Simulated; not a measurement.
**The series with 14 electrons, Si to Ds⁹⁶⁺**

An exercise on one series of results from a longer session: the logs are not shown, and one member is left open.

Program: a radial shooting solver on a logarithmic mesh, Libxc functionals. Level of theory: scalar-relativistic Kohn-Sham, PBE, spin-polarised, spherical densities, point nucleus; open shells are filled with parallel spins first. These are calculated values, not measurements, unless marked.

### Starting point

```
electrons     : 14
ions          : Si, Ti⁸⁺, Zn¹⁶⁺, Sr²⁴⁺, Pd³²⁺, Xe⁴⁰⁺, Sm⁴⁸⁺, Yb⁵⁶⁺, Pt⁶⁴⁺, Rn⁷²⁺, Pu⁸⁰⁺, No⁸⁸⁺, Ds⁹⁶⁺
configuration : NIST ground configuration of each
```

Set-up of the first run:

Input:

```text
Z 14
configuration [Ne] 3s2 3p2
relativity scalar-relativistic
functional pbe,pbe
spin polarised
nucleus point
c 137.035999084
```

Steps of the session up to this table: Si, [Ne] 3s2 3p2; Ti⁸⁺, [Ne] 3s2 3p2; Zn¹⁶⁺, [Ne] 3s2 3p2; Sr²⁴⁺, [Ne] 3s2 3p2; Pd³²⁺, [Ne] 3s2 3p2; Xe⁴⁰⁺, [Ne] 3s2 3p2; Sm⁴⁸⁺, [Ne] 3s2 3p2; Yb⁵⁶⁺, [Ne] 3s2 3p2; Pt⁶⁴⁺, [Ne] 3s2 3p2; Rn⁷²⁺, [Ne] 3s2 3p2; Pu⁸⁰⁺, [Ne] 3s2 3p2; No⁸⁸⁺, [Ne] 3s2 3p2; Ds⁹⁶⁺, [Ne] 3s2 3p2.

One table of the session follows, with a row left open; its other results are not shown here.

```
  ion  E (hartree)  ε(2p down) (eV)  ε(3s up) (eV)  ε(3s down) (eV)  ε(3p up) (eV)
   Si   -289.86612          -95.184        -11.374           -9.694         -4.621
 Ti⁸⁺   -830.79052          -613.46        -206.62          -201.20        -180.82
Zn¹⁶⁺  -1665.18546          -1578.5        -604.45          -595.74        -557.37
Sr²⁴⁺  -2800.84467          -2991.0        -1206.3          -1194.4        -1132.5
Pd³²⁺  -4249.19786          -4859.0        -2019.8          -2004.5        -1909.3
Xe⁴⁰⁺  -6025.64858          -7193.8        -3055.6          -3037.0        -2892.2
Sm⁴⁸⁺   -8150.4695         -10009.4        -4328.8          -4306.7        -4087.3
Yb⁵⁶⁺  -10650.2144         -13323.0        -5859.3          -5833.6        -5501.7
Pt⁶⁴⁺            ?                ?              ?                ?              ?
Rn⁷²⁺  -16926.8435           -21528        -9810.2          -9777.0        -9025.2
Pu⁸⁰⁺  -20816.5498           -26470       -12319.7         -12282.5       -11156.6
No⁸⁸⁺  -25324.9342           -32012       -15279.9         -15238.6       -13552.5
Ds⁹⁶⁺  -30602.9425           -38187       -18813.1         -18767.7       -16228.8
```

**Question.** Estimate the row for Pt⁶⁴⁺.

**Answer.** E (hartree): -13559.9407; ε(2p down) (eV): -17154.8; ε(3s up) (eV): -7674.1; ε(3s down) (eV): -7644.7; ε(3p up) (eV): -7144.2. In the column «E (hartree)» it lies between Rn⁷²⁺ (-16926.8435) and Yb⁵⁶⁺ (-10650.2144).

Cost: 13 timed runs behind this took 0.08 to 0.11 s of wall time each (median 0.09 s), on one thread (processor not recorded).
